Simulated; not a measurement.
# Y4AsSe3: one candidate structure

Aim: relax Y4AsSe3 from this start, structure listed in a database for this formula (I4/mmm, No. 139), and see where it ends.

Computed with an electronic-structure code (DFT r2SCAN, scalar-relativistic, plane waves, PAW, unless a step's input says otherwise).

1 further run of the same task is left out (it didn't finish).

### 1 The structure to begin with

It takes space group I4/mmm (No. 139, tetragonal). The conventional cell has a = 5.772 Å, b = 5.772 Å, c = 11.581 Å, α = 90.00°, β = 90.00°, γ = 90.00°. Around Y (site symmetry 4mm) lie 1 As at 2.80 Å and 5 Se at 2.89 to 2.99 Å. Y (site symmetry mmm) is surrounded by 2 As at 2.89 Å and 4 Se at 2.89 to 2.90 Å. As (site symmetry 4/mmm) has 6 Y at 2.80 to 2.89 Å in its first shell of neighbours. Around Se (site symmetry -4m2) lie 6 Y at 2.89 to 2.90 Å. Se (site symmetry 4/mmm) has 6 Y at 2.89 to 2.99 Å in its first shell of neighbours.

Structure file:

```cif
data_structure
_symmetry_space_group_name_H-M 'P 1'
_symmetry_Int_Tables_number 1
_cell_length_a 7.0841
_cell_length_b 7.0841
_cell_length_c 7.0841
_cell_angle_alpha 131.922
_cell_angle_beta 131.922
_cell_angle_gamma 70.352
_cell_volume 192.88
loop_
_atom_site_label
_atom_site_type_symbol
_atom_site_fract_x
_atom_site_fract_y
_atom_site_fract_z
_atom_site_occupancy
Y1 Y 0.24194 0.24194 0.00000 1
Y2 Y 0.75806 0.75806 0.00000 1
Y3 Y 0.50000 0.00000 0.50000 1
Y4 Y 0.00000 0.50000 0.50000 1
As1 As 0.00000 0.00000 0.00000 1
Se1 Se 0.75000 0.25000 0.50000 1
Se2 Se 0.25000 0.75000 0.50000 1
Se3 Se 0.50000 0.50000 0.00000 1
```

### 2 Quick check of gap, pressure and forces

Contents of input.yaml:

```yaml
crystal:
  lattice:
    - [-2.88575161, 2.88575161, 5.79040137]
    - [2.88575161, -2.88575161, 5.79040137]
    - [2.88575161, 2.88575161, -5.79040137]
  atoms:
    - { symbol: "Y", position: [0.24194479, 0.24194479, 0.0] }
    - { symbol: "Y", position: [0.75805521, 0.75805521, 0.0] }
    - { symbol: "Y", position: [0.5, 0.0, 0.5] }
    - { symbol: "Y", position: [0.0, 0.5, 0.5] }
    - { symbol: As, position: [0.0, 0.0, 0.0] }
    - { symbol: Se, position: [0.75, 0.25, 0.5] }
    - { symbol: Se, position: [0.25, 0.75, 0.5] }
    - { symbol: Se, position: [0.5, 0.5, 0.0] }
basis:
  ecutwfc: 500
kpoints:
  mp_grid: { grid: [4, 4, 4] }
hamiltonian:
  xc: r2scan
scf:
  occupations: { method: gaussian, width: 0.1 }
  lower_state_search: "off"
output:
  forces: true
  stress: true
  eigenvalues: true
```

On the command line:

```bash
$ dft run input.yaml --threads 1 --pin off --max-ram 2560MiB --backend cpu --events-out ev --progress --plain --runs-dir out
```

Log, cut to the lines that bear on the results:

```text
[...]
SCF converged after 9 iterations
Free energy (F): -36753.935682 eV
[...]
E sigma→0 (E₀):  -36753.921819 eV
Entropy (-TS):   -0.027726 eV (-3.466 meV/atom)
Fermi energy:    12.403594 eV
[...]
--- Forces (eV/Å), atoms counted from 1 ---
  atom   1  Y      0.00000000     0.00000000    -0.09759474
  atom   2  Y     -0.00000000     0.00000000     0.09759474
  atom   3  Y      0.00000000     0.00000000     0.00000000
  atom   4  Y      0.00000000     0.00000000     0.00000000
  atom   5  As     0.00000000     0.00000000     0.00000000
  atom   6  Se     0.00000000     0.00000000     0.00000000
  atom   7  Se    -0.00000000     0.00000000     0.00000000
  atom   8  Se    -0.00000000     0.00000000     0.00000000
[...]
--- Stress (GPa, compression-positive) ---
        0.311456       0.000000       0.000000
        0.000000       0.311456       0.000000
        0.000000       0.000000      -0.446517
  P = ⅓ Tr σ = 0.0588 GPa (0.588 kbar)
--- Band table (eV; the first three rows and the last of 13) ---
[...]
```

Run time: 33 s. Hardware: 1 thread of Arm Neoverse V2, shared host; peak memory 1.2 GiB.

Read-out: pressure 0.1 GPa, largest force 0.10 eV/Å, gap on this mesh none (metal). By this gap the next run takes a mesh of 10×10×10.

### 3 Relaxing cell and atoms

input.yaml, as its differences from that of step 2:

```diff
@@ -17,3 +17,3 @@
 kpoints:
-  mp_grid: { grid: [4, 4, 4] }
+  mp_grid: { grid: [10, 10, 10] }
 hamiltonian:
@@ -22,3 +22,2 @@
   occupations: { method: gaussian, width: 0.1 }
-  lower_state_search: "off"
 output:
@@ -27 +26,6 @@
   eigenvalues: true
+relax:
+  adjacent_minimum: "off"
+  f_tol: 0.01
+  max_steps: 80
+  cell: { stress_tol: 0.05 }
```

On the command line:

```bash
$ dft run input.yaml --threads 1 --pin off --max-ram 2560MiB --backend cpu --events-out ev --progress --plain --runs-dir out
```

Log:

```text
Warning: RAYON_NUM_THREADS=1 ignored (pool sized by the plan → 1); use --threads N
Engine: dft, aarch64-unknown-linux-gnu
Pseudopotentials: kind: paw
Pseudopotential: Y, paw, valence charge 11, recommended cutoff 500 eV (meta_gga), Y.paw
Pseudopotential: As, paw, valence charge 15, recommended cutoff 500 eV (meta_gga), As.paw
Pseudopotential: Se, paw, valence charge 16, recommended cutoff 500 eV (meta_gga), Se.paw
Functional definition: r2SCAN
  parameter k0 = 0.174
  parameter k1 = 0.065
  parameter a1 = 4.9479
  exchange = r2scan_x(k0 = k0, k1 = k1, a1 = a1)
  correlation = r2scan_c
Crystal: 8 atoms, lattice volume = 192.880 Å³
Basis set: ecut = 500 eV, 4917 PW (Γ), exchange–correlation on 216×216×216 points (64 copies of the dense FFT grid, shifted against one another)
Bands: 65, of which v1, the nominal top of the filled ones, is band 54 counted from 1 (53 counted from 0)
Symmetry: 16 space group operations
Space group: I4/mmm (ITA 139), of the structure as read, at distance tolerance 5.8e-5 Å
k-points: 102 of 1000
Non-local potential: Y, projectors of the file, l = 0: 3, l = 1: 2, l = 2: 2, l = 3: 1
Non-local potential: As, projectors of the file, l = 0: 2, l = 1: 2, l = 2: 3, l = 3: 1
Non-local potential: Se, projectors of the file, l = 0: 2, l = 1: 2, l = 2: 3, l = 3: 1
PAW form: soft (Blöchl's): semilocal exchange-correlation on the pseudo side does not see the compensation charge
PAW frozen core: Y, regenerated for the run's functional (the file was generated under x = pbe(κ = 0.804, μ = 0.2195149727645171), c = pbe(β = 0.06672455060314922))
PAW frozen core: As, regenerated for the run's functional (the file was generated under x = pbe(κ = 0.804, μ = 0.2195149727645171), c = pbe(β = 0.06672455060314922))
PAW frozen core: Se, regenerated for the run's functional (the file was generated under x = pbe(κ = 0.804, μ = 0.2195149727645171), c = pbe(β = 0.06672455060314922))
PAW one-centre angular grid: Y, 590 points (default); XC on 160 Gauss nodes
PAW one-centre angular grid: As, 590 points (default); XC on 160 Gauss nodes
PAW one-centre angular grid: Se, 590 points (default); XC on 160 Gauss nodes
Initial density: superposition of atomic densities (neutral atoms: chi_scale 0, normalization atom), corrected by the library's trained network
Initial wavefunctions: pseudopotential atomic-orbital guess
Functional: x = r2scan, c = r2scan; τ floored in thin density (d = 2e-4 eV/Å³)
SCF iter   1: F=—  HF=-36753.838585 eV  |F-HF|=—  |Δ(HF+E_count)|=         —  Δρ=6.22e-3  dr2=1.32e-1  dr2_τ=3.85e-2  ethr=1.77e-3  ⟨swp⟩=6.0  Hψ=25195  notcnv=0  defer=5
preconditioner: auto → Kerker (q_TF=auto, 2.473 Å⁻¹)  [metal: Δε(μ)=0.013 eV  Ē_g=8.617 eV  σ=0.100 eV  W_gap=0.07  n_scr=44 (ndim 8)  ℏωp=15.8 eV  f_vac=0.000  D(μ)=2.86/eV (n_scr^D=14)]
SCF iter   2: F=—  HF=-36754.003767 eV  |F-HF|=—  |Δ(HF+E_count)|=   1.65e-1  Δρ=4.18e-3  dr2=6.01e-2  dr2_τ=5.81e-4  ethr=1.23e-4  ⟨swp⟩=2.0  Hψ=11879  notcnv=0  defer=463
SCF iter   3: F=—  HF=-36753.991564 eV  |F-HF|=—  |Δ(HF+E_count)|=   1.22e-2  Δρ=1.29e-3  dr2=5.76e-3  dr2_τ=2.34e-4  ethr=5.62e-5  ⟨swp⟩=2.7  Hψ=10920  notcnv=0  defer=463
SCF iter   4: F=—  HF=-36753.990800 eV  |F-HF|=—  |Δ(HF+E_count)|=   7.64e-4  Δρ=6.23e-4  dr2=5.64e-4  dr2_τ=2.75e-5  ethr=5.38e-6  ⟨swp⟩=2.0  Hψ=10184  notcnv=0  defer=463
SCF iter   5: F=—  HF=-36753.990938 eV  |F-HF|=—  |Δ(HF+E_count)|=   1.38e-4  Δρ=1.84e-4  dr2=1.55e-4  dr2_τ=2.33e-6  ethr=5.27e-7  ⟨swp⟩=2.0  Hψ=7994  notcnv=0  defer=463
SCF iter   6: F=—  HF=-36753.990939 eV  |F-HF|=—  |Δ(HF+E_count)|=   8.11e-7  Δρ=4.51e-5  dr2=1.23e-5  dr2_τ=2.45e-7  ethr=1.45e-7  ⟨swp⟩=2.0  Hψ=7973  notcnv=0  defer=463
SCF iter   7: F=—  HF=-36753.991042 eV  |F-HF|=—  |Δ(HF+E_count)|=   1.03e-4  Δρ=2.11e-5  dr2=1.87e-6  dr2_τ=2.75e-8  ethr=1.15e-8  ⟨swp⟩=2.0  Hψ=12076  notcnv=0  defer=463
SCF iter   8: F=—  HF=-36753.991042 eV  |F-HF|=—  |Δ(HF+E_count)|=   2.46e-7  Δρ=9.89e-6  dr2=2.66e-7  dr2_τ=9.99e-9  ethr=1.74e-9  ⟨swp⟩=2.0  Hψ=11660  notcnv=0  defer=463
SCF iter   9: F=-36753.991042 eV  HF=-36753.991042 eV  |F-HF|=3.92e-9  |Δ(HF+E_count)|=   2.43e-8  Δρ=1.92e-6  dr2=7.78e-9  dr2_τ=2.82e-10  ethr=9.35e-11  ⟨swp⟩=10.5  Hψ=25870  notcnv=0
SCF 1 converged in 9 iterations: F = -36753.991042 eV  dr2 = 7.78e-9
relax step   1: F+E_penalty+E_count = -36753.99104161 eV  Δ(F+E_penalty+E_count) = +0.000e0 eV  max|allowed force component| = 5.939e-3 eV/Å  Δτ_max = 0.0000 Å  P = -0.031 GPa  Ω = 192.880 Å³  (9 SCF iters, dr2 threshold 1.00e-7 eV, accepted)
Crystal: 8 atoms, lattice volume = 192.682 Å³
Basis set: ecut = 500 eV, 4909 PW (Γ), exchange–correlation on 216×216×216 points (64 copies of the dense FFT grid, shifted against one another)
Initial density: handed on by an earlier stage of this run
Initial wavefunctions: those handed on with the density
iter 1 solved again at ethr=3.61e-8 eV; its pass at ethr=3.10e-3 eV (dr2=3.86e-5 eV) is discarded
SCF iter   1: F=—  HF=-36753.990637 eV  |F-HF|=—  |Δ(HF+E_count)|=         —  Δρ=1.35e-4  dr2=4.80e-5  dr2_τ=5.78e-4  ethr=3.61e-8  ⟨swp⟩=2.8  Hψ=29080  notcnv=0
preconditioner: auto → Kerker (q_TF=auto, 2.474 Å⁻¹)  [metal: Δε(μ)=0.027 eV  Ē_g=8.494 eV  σ=0.100 eV  W_gap=0.15  n_scr=44 (ndim 8)  ℏωp=15.8 eV  f_vac=0.000  D(μ)=2.96/eV (n_scr^D=14)]
SCF iter   2: F=—  HF=-36753.990987 eV  |F-HF|=—  |Δ(HF+E_count)|=   3.51e-4  Δρ=8.36e-5  dr2=2.01e-5  dr2_τ=4.46e-7  ethr=3.61e-8  ⟨swp⟩=2.0  Hψ=10589  notcnv=0
SCF iter   3: F=—  HF=-36753.990982 eV  |F-HF|=—  |Δ(HF+E_count)|=   5.66e-6  Δρ=2.52e-5  dr2=1.68e-6  dr2_τ=2.75e-7  ethr=1.88e-8  ⟨swp⟩=2.0  Hψ=9433  notcnv=0
SCF iter   4: F=—  HF=-36753.991090 eV  |F-HF|=—  |Δ(HF+E_count)|=   1.09e-4  Δρ=1.55e-5  dr2=4.87e-7  dr2_τ=4.04e-8  ethr=1.57e-9  ⟨swp⟩=2.0  Hψ=11805  notcnv=0
SCF iter   5: F=—  HF=-36753.991091 eV  |F-HF|=—  |Δ(HF+E_count)|=   1.89e-7  Δρ=4.71e-6  dr2=7.77e-8  dr2_τ=3.53e-9  ethr=4.55e-10  ⟨swp⟩=2.0  Hψ=12110  notcnv=0
SCF iter   6: F=-36753.991091 eV  HF=-36753.991091 eV  |F-HF|=3.00e-9  |Δ(HF+E_count)|=   1.65e-8  Δρ=2.17e-6  dr2=9.40e-9  dr2_τ=6.75e-10  ethr=1.85e-11  ⟨swp⟩=4.4  Hψ=20392  notcnv=0
SCF 2 converged in 6 iterations: F = -36753.991091 eV  dr2 = 9.40e-9
relax step   2: F+E_penalty+E_count = -36753.99109056 eV  Δ(F+E_penalty+E_count) = -4.896e-5 eV  max|allowed force component| = 6.355e-4 eV/Å  Δτ_max = 0.0024 Å  P = +0.046 GPa  Ω = 192.682 Å³  energy of the carried Pulay correction = +3.153e-5 eV  (6 SCF iters, dr2 threshold 1.97e-8 eV, accepted)
Crystal: 8 atoms, lattice volume = 192.798 Å³
iter 1 solved again at ethr=5.22e-9 eV; its pass at ethr=3.10e-3 eV (dr2=5.59e-6 eV) is discarded
SCF iter   1: F=—  HF=-36753.991064 eV  |F-HF|=—  |Δ(HF+E_count)|=         —  Δρ=4.56e-5  dr2=6.91e-6  dr2_τ=2.76e-5  ethr=5.22e-9  ⟨swp⟩=2.6  Hψ=29253  notcnv=0
preconditioner: auto → Kerker (q_TF=auto, 2.473 Å⁻¹)  [metal: Δε(μ)=0.027 eV  Ē_g=8.493 eV  σ=0.100 eV  W_gap=0.15  n_scr=44 (ndim 8)  ℏωp=15.8 eV  f_vac=0.000  D(μ)=2.96/eV (n_scr^D=14)]
SCF iter   2: F=—  HF=-36753.991097 eV  |F-HF|=—  |Δ(HF+E_count)|=   3.21e-5  Δρ=2.69e-5  dr2=2.37e-6  dr2_τ=4.64e-8  ethr=5.22e-9  ⟨swp⟩=2.0  Hψ=10587  notcnv=0
SCF iter   3: F=—  HF=-36753.991096 eV  |F-HF|=—  |Δ(HF+E_count)|=   6.92e-7  Δρ=8.76e-6  dr2=2.34e-7  dr2_τ=2.18e-8  ethr=2.22e-9  ⟨swp⟩=2.0  Hψ=8448  notcnv=0
SCF iter   4: F=—  HF=-36753.991096 eV  |F-HF|=—  |Δ(HF+E_count)|=   1.56e-8  Δρ=4.44e-6  dr2=3.25e-8  dr2_τ=2.33e-9  ethr=2.19e-10  ⟨swp⟩=2.0  Hψ=12106  notcnv=0
SCF iter   5: F=-36753.991096 eV  HF=-36753.991096 eV  |F-HF|=3.28e-9  |Δ(HF+E_count)|=   1.75e-8  Δρ=1.96e-6  dr2=6.87e-9  dr2_τ=4.39e-10  ethr=1.72e-11  ⟨swp⟩=4.1  Hψ=19623  notcnv=0
SCF 3 converged in 5 iterations: F = -36753.991096 eV  dr2 = 6.87e-9
relax step   3: F+E_penalty+E_count = -36753.99109591 eV  Δ(F+E_penalty+E_count) = -5.344e-6 eV  max|allowed force component| = 4.664e-4 eV/Å  Δτ_max = 0.0004 Å  P = -0.003 GPa  Ω = 192.798 Å³  energy of the carried Pulay correction = +1.302e-5 eV  (5 SCF iters, dr2 threshold 1.84e-8 eV, accepted)
Initial wavefunctions: pseudopotential atomic-orbital guess (no wavefunctions were taken with the density)
iter 1 solved again at ethr=1.14e-8 eV; its pass at ethr=3.10e-3 eV (dr2=1.22e-5 eV) is discarded
SCF iter   1: F=—  HF=-36753.990975 eV  |F-HF|=—  |Δ(HF+E_count)|=         —  Δρ=2.24e-6  dr2=6.99e-9  dr2_τ=2.50e-9  ethr=1.14e-8  ⟨swp⟩=4.1  Hψ=41904  notcnv=0
SCF iter   2: F=—  HF=-36753.991081 eV  |F-HF|=—  |Δ(HF+E_count)|=   1.06e-4  Δρ=1.49e-6  dr2=3.83e-9  dr2_τ=3.41e-10  ethr=6.53e-12  ⟨swp⟩=2.6  Hψ=12512  notcnv=0
SCF iter   3: F=—  HF=-36753.991081 eV  |F-HF|=—  |Δ(HF+E_count)|=   2.91e-9  Δρ=5.28e-7  dr2=7.92e-10  dr2_τ=2.46e-11  ethr=3.58e-12  ⟨swp⟩=2.0  Hψ=8083  notcnv=0
SCF iter   4: F=-36753.991081 eV  HF=-36753.991081 eV  |F-HF|=7.28e-12  |Δ(HF+E_count)|=  4.51e-10  Δρ=1.72e-7  dr2=5.09e-11  dr2_τ=7.71e-12  ethr=1.00e-12  ⟨swp⟩=4.8  Hψ=29263  notcnv=0
SCF 4 converged in 4 iterations: F = -36753.991081 eV  dr2 = 5.09e-11
relax step   4: F+E_penalty+E_count = -36753.99108147 eV  Δ(F+E_penalty+E_count) = +1.444e-5 eV  max|allowed force component| = 4.556e-4 eV/Å  Δτ_max = 0.0000 Å  P = -0.003 GPa  Ω = 192.798 Å³  stress off target by 3.95e-3 GPa  SCF on the basis re-selected at this cell (its energy is not comparable with the rows above)  (4 SCF iters)
basis re-selected at this cell: Δ(F+E_penalty+E_count) = +1.444e-5 eV, ΔP = +0.000 GPa vs the last step (what re-selecting the basis moved, of the pressure what is left beyond the Pulay correction that the steps carried, after the strain that the cell walked since its last selection, with what the two solves' SCF thresholds leave and, on support functions, any second-order correction that the steps lacked; it is no measure of the basis error at this ecutwfc). This SCF's stress stands 3.95e-3 GPa from its target on what of the cell is left free (relax.cell.stress_tol is 5.00e-2 GPa) and its largest allowed force component is 4.56e-4 eV/Å (relax.f_tol is 1.00e-2 eV/Å): within both
SCF converged after 4 iterations
Free energy (F): -36753.991081 eV
Harris-Foulkes:  -36753.991081 eV  (|F-HF|=7.28e-12)
Internal energy: -36753.976283 eV  (E = F + TS)
E sigma→0 (E₀):  -36753.983682 eV
Entropy (-TS):   -0.014798 eV (-1.850 meV/atom)
Fermi energy:    12.511456 eV
--- Per-component energies (eV) ---
  E_band       = -1714.548260
  E_kinetic    = 1691.064066
  E_local      = -11081.621086  (includes V_loc(G=0)·N_el)
  E_nonlocal   = -2259.867683
  E_hartree    = 5262.905099
  E_xc         = -1050.890476
  E_vxc        = -1301.517976  (∫ρ·V_xc dr)
  E_paw        = -18988.786823  (= ΣΔE_a)
  E_vpaw       = 643.865193  (= ΣTr[D̂ρ^β])
  E_aug_tail   = -0.000614  (compensation charges beyond the density's cutoff)
  E_vtau       = 67.719592  (kinetic-family band-sum trace: ∫τ·v_τ [+ j·A + Jᵃ·Aᵃ] dr)
  E_ewald      = -10319.411235
  E_core_change = -7.367532  (= ΣΔE_core)
  E_smearing   = -0.014798  (= −TS)
  E_closure    = 0.000000  (closes the sum)
  Σ components = -36753.991081   (vs F -36753.991081, Δ=0.00e0)
--- Forces (eV/Å), atoms counted from 1 ---
  atom   1  Y      0.00000000     0.00000000    -0.00045556
  atom   2  Y      0.00000000    -0.00000000     0.00045556
  atom   3  Y     -0.00000000     0.00000000     0.00000000
  atom   4  Y      0.00000000    -0.00000000     0.00000000
  atom   5  As     0.00000000     0.00000000     0.00000000
  atom   6  Se     0.00000000     0.00000000     0.00000000
  atom   7  Se     0.00000000     0.00000000     0.00000000
  atom   8  Se    -0.00000000     0.00000000     0.00000000
  max |Σ_I F_I| component: 5.22e-19 eV/Å
--- Stress (GPa, compression-positive) ---
       -0.003950       0.000000       0.000000
        0.000000      -0.003950      -0.000000
       -0.000000       0.000000      -0.001842
  P = ⅓ Tr σ = -0.0032 GPa (-0.032 kbar)
--- Band table (eV; the first three rows and the last of 102) ---
  k-point 0: bands = ["-37.5297", "-37.5290", "-37.5281", "-37.5276", "-37.5186", "-37.5182", "-37.5174", "-37.5174", "-37.5174", "-37.5174", "-37.4565", "-37.4480", "-37.4450", "-37.4450", "-37.4368", "-32.8686", "-32.8553", "-32.8259", "-32.8188", "-23.8079", "-23.8001", "-23.7917", "-23.7825", "-23.7825", "-12.3347", "-12.3228", "-12.3228", "-12.2777", "-12.2777", "-12.2550", "-12.2394", "-12.2394", "-12.2196", "-12.1494", "-12.0989", "-12.0989", "-3.2229", "-2.6631", "-2.5961", "0.6181", "6.7434", "7.0287", "7.0813", "7.0813", "7.5327", "7.5327", "7.9016", "8.5541", "8.5541", "9.9793", "10.1521", "10.1521", "10.5882", "12.5152", "12.5196", "12.5196", "13.2852", "13.2896", "13.5196", "13.5196", "13.8537", "13.8537", "13.9841", "14.3450", "15.0277"]
  k-point 1: bands = ["-37.5297", "-37.5290", "-37.5281", "-37.5276", "-37.5186", "-37.5182", "-37.5174", "-37.5174", "-37.5174", "-37.5174", "-37.4565", "-37.4480", "-37.4450", "-37.4450", "-37.4368", "-32.8679", "-32.8559", "-32.8256", "-32.8193", "-23.8081", "-23.8001", "-23.7917", "-23.7825", "-23.7825", "-12.3431", "-12.3302", "-12.3112", "-12.2944", "-12.2695", "-12.2557", "-12.2404", "-12.2356", "-12.2106", "-12.1530", "-12.1072", "-12.0958", "-3.1683", "-2.6316", "-2.5739", "0.6584", "6.6721", "6.8138", "6.9485", "7.0997", "7.4835", "7.5914", "7.9728", "8.1977", "8.4125", "9.6689", "9.8473", "9.9308", "10.9987", "12.5865", "12.6063", "12.7611", "13.3856", "13.5478", "13.5810", "13.5836", "13.8584", "13.9622", "14.4492", "14.6377", "15.3142"]
  k-point 2: bands = ["-37.5295", "-37.5291", "-37.5280", "-37.5276", "-37.5185", "-37.5182", "-37.5174", "-37.5174", "-37.5174", "-37.5174", "-37.4565", "-37.4479", "-37.4450", "-37.4450", "-37.4368", "-32.8661", "-32.8573", "-32.8250", "-32.8205", "-23.8086", "-23.8003", "-23.7917", "-23.7825", "-23.7825", "-12.3801", "-12.3281", "-12.3158", "-12.2906", "-12.2822", "-12.2495", "-12.2251", "-12.2182", "-12.2131", "-12.1634", "-12.1202", "-12.0868", "-3.0196", "-2.5507", "-2.5154", "0.7675", "6.3044", "6.4150", "6.9459", "7.1502", "7.1891", "7.5883", "7.6249", "8.0020", "8.0845", "8.9491", "9.4871", "9.5266", "11.7718", "12.7841", "12.8393", "13.2850", "13.5476", "13.6525", "13.8660", "13.8945", "13.9736", "14.8430", "15.3990", "15.4191", "15.4977"]
  k-point 101: bands = ["-37.5297", "-37.5290", "-37.5280", "-37.5278", "-37.5186", "-37.5182", "-37.5174", "-37.5174", "-37.5174", "-37.5174", "-37.4565", "-37.4480", "-37.4450", "-37.4450", "-37.4368", "-32.8658", "-32.8556", "-32.8286", "-32.8186", "-23.8079", "-23.8001", "-23.7917", "-23.7825", "-23.7825", "-12.3535", "-12.3535", "-12.2762", "-12.2501", "-12.2501", "-12.2391", "-12.2384", "-12.2306", "-12.2306", "-12.2090", "-12.1043", "-12.1043", "-2.9087", "-2.7844", "-2.7730", "0.5536", "6.6503", "6.8547", "6.8547", "7.0902", "8.2050", "8.3590", "8.3590", "8.4196", "8.4196", "9.5658", "10.0059", "10.0059", "10.6055", "10.6055", "11.2744", "11.4744", "13.6956", "13.8534", "14.3190", "14.3395", "14.4024", "14.7246", "14.7246", "14.7433", "14.9602"]
--- Relaxed structure (3 steps of the walk, 3 accepted, 1 SCFs on fresh bases) ---
  F+E_penalty+E_count = -36753.99108147 eV   max|allowed force component| = 4.556e-4 eV/Å   (the final SCF, on the basis selected at the relaxed cell)
  cell:  # Å, volume = 192.7975 Å³
    - [-2.885943453575499, 2.885943453575499, 5.787164389617552]
    - [2.885943453575499, -2.885943453575499, 5.787164389617552]
    - [2.885943453575499, 2.885943453575499, -5.787164389617552]
  atoms:
    - { symbol: Y, position: [0.24212028188994045, 0.24212028188994045, 1.5635767895420587e-36] }
    - { symbol: Y, position: [0.7578797181100593, 0.7578797181100593, 1.2862632502202212e-36] }
    - { symbol: Y, position: [0.5, -4.095903031178031e-21, 0.5] }
    - { symbol: Y, position: [-4.09590303117803e-21, 0.5, 0.5] }
    - { symbol: As, position: [-4.0959030311780265e-21, -4.095903031178028e-21, -4.587714715382594e-37] }
    - { symbol: Se, position: [0.75, 0.25, 0.5] }
    - { symbol: Se, position: [0.25, 0.75, 0.5] }
    - { symbol: Se, position: [0.5, 0.5, -1.6321986428443986e-36] }
```

Run time: 11 min. Hardware: 1 thread of Arm Neoverse V2, shared host; peak memory 1.8 GiB.

Step by step:

```csv
step,E - E(step 1) (eV/cell),largest force component (eV/Å),pressure (GPa),volume (Å³)
1,0.0000,0.0059,-0.03,192.88
2,0.0000,0.0006,0.05,192.68
3,-0.0001,0.0005,0.00,192.80
4,0.0000,0.0005,0.00,192.80
```

Step 1 is the start. Step 4 repeats the geometry before it on a plane-wave basis chosen anew for that cell, so its energy need not be comparable with the rows above.

Lengths and angles in the start's conventional setting:

|  | before | after | change |
| --- | --- | --- | --- |
| a (Å) | 5.772 | 5.772 | 0.0 % |
| b (Å) | 5.772 | 5.772 | 0.0 % |
| c (Å) | 11.581 | 11.574 | -0.1 % |
| volume (Å³/atom) | 24.11 | 24.10 | 0.0 % |
| shortest distance (Å) | 2.802 | 2.802 | 0.0 % |
| space group (0.01 Å) | I4/mmm | I4/mmm | same |

Forces and stress were held to the start's 16 operations: a distortion of lower symmetry was not tested.

### 4 Results

| quantity | value |
| --- | --- |
| cell (conventional) | a = 5.772 Å, b = 5.772 Å, c = 11.574 Å, α = 90.00°, β = 90.00°, γ = 90.00° |
| space group | I4/mmm (No. 139) |
| volume | 24.10 Å³/atom |
| gap on the mesh | none (metal) |

What this shows: The space group stayed I4/mmm, and from the first guess the volume went from 24.11 to 24.10 Å³/atom. Spin polarisation is off in the runs that give these values; a magnetic solution could lie lower.
